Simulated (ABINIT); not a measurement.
The system is ZrNbN2.

```
Nb Zr N
1.0
     1.61160    0.93046    5.17270
    -1.61160    0.93046    5.17270
     0.00000   -1.86092    5.17270
Nb Zr N
1 1 2
Cartesian
  0.0000 0.0000 0.0000
  0.0000 0.0000 7.7591
  0.0000 0.0000 3.8917
  0.0000 0.0000 11.6264
```

The cell comes from a database or a generator and needn't be the stable form of this composition.

* Program: ABINIT 10.8.3 (patched build)
* Task: relaxation of cell and atoms
* Functional: PBEsol
* Potentials or basis: PseudoDojo NC SR PBEsol v0.4.1 standard
* Cutoff: 1143 eV
* k mesh: 6 × 6 × 6
* Occupations: fermi-dirac, width 0.05 eV
* Spin: no spin polarisation

At the start: pressure -12.0 GPa; volume 11.63 Å³/atom.

Question: Where does the relaxation end?

Answer: Over 6 steps the energy falls by 21.5 meV/atom and the volume is 11.12 Å³/atom (-4.4 %); space group R-3m (No. 166, to 0.05 Å).

The path:
| step | energy change (eV) | largest force (eV/Å) | pressure (GPa) | volume (Å³) |
| --- | --- | --- | --- | --- |
| 1 | 0.0000 | 0.0974 | -11.97 | 46.54 |
| 2 | -0.0780 | 0.1233 | -2.16 | 44.86 |
| 3 | -0.0822 | 0.1114 | 0.30 | 44.48 |
| 4 | -0.0836 | 0.0914 | 0.60 | 44.43 |
| 5 | -0.0859 | 0.0248 | 0.44 | 44.45 |
| 6 | -0.0860 | 0.0190 | 0.10 | 44.50 |

Final structure:
```
CELL_PARAMETERS angstrom
1.57678 0.91035 5.16641
-1.57678 0.91035 5.16641
0.00000 -1.82071 5.16641
ATOMIC_POSITIONS crystal
Nb 0.00000 0.00000 0.00000
Zr 0.50000 0.50000 0.50000
N 0.25142 0.25142 0.25142
N 0.74858 0.74858 0.74858
```

Caveat: the k mesh is coarse (spacing up to 0.38 Å⁻¹), so the values aren't converged.

Time and hardware: the PBEsol cell relaxation behind this (4 atoms in its input) took 8 min of wall time on 4 MPI ranks of Arm Neoverse V2. Command: `mpirun --bind-to none -np 4 abinit run.abi > log 2>&1`. The host was shared, so the time is rough.
